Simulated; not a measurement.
# B⁺ in [He] 2s2: an all-electron calculation

What are the levels of the boron ion B+, how large are its shells, and how does its energy divide?

Program: a radial shooting solver on a logarithmic mesh, Libxc functionals. Level of theory: scalar-relativistic Kohn-Sham, LDA (Slater exchange, Perdew-Wang correlation), spin-polarised, spherical densities, point nucleus. These are calculated values, not measurements, unless marked.

### Step 1. What is computed

* element: boron (Z = 5)
* charge: +1
* electrons: 4
* configuration: [He] 2s2

Outer shells as boxes (Hund's rule):

B⁺
```
[He] core
2s [↑↓]
```

### Step 2. The calculation

Settings of this run:

```text
Z 5
configuration [He] 2s2
relativity scalar-relativistic
functional lda,pw
spin polarised
nucleus point
c 137.035999084
```

Launch:

```sh
$ python run_ks.py task.json out
```

This one command runs every case of the session in turn.

What does the calculation give?

**Answer**, as computed:

```
                        quantity                   value
                    total energy       -24.04481 hartree
exchange-correlation share of it                 13.58 %
                            −T/E                  0.9939
          highest occupied level          2s, -19.411 eV
    most extended occupied level  2s up, <r> = 1.79 bohr
 radius at density 0.001 e/bohr³               3.34 bohr
    maxima of the radial density                       2
         ionisation energy, NIST        25.155 (exp.) eV
```

**Reading.** 2 principal shells are occupied and 2 maxima appear in the radial density. Minus the highest eigenvalue, 19.411 eV, is 77 % of the tabulated ionisation energy (25.155 eV); the potential of a semilocal functional falls off too fast, so its top eigenvalue is too shallow. 

**Sources of the measured values.**

From NIST: ionisation energy of B⁺ 25.1548 eV.

Timing: the run behind this took 0.07 s on one thread of Arm Neoverse N1. The host was shared with other jobs, which can slow a run.
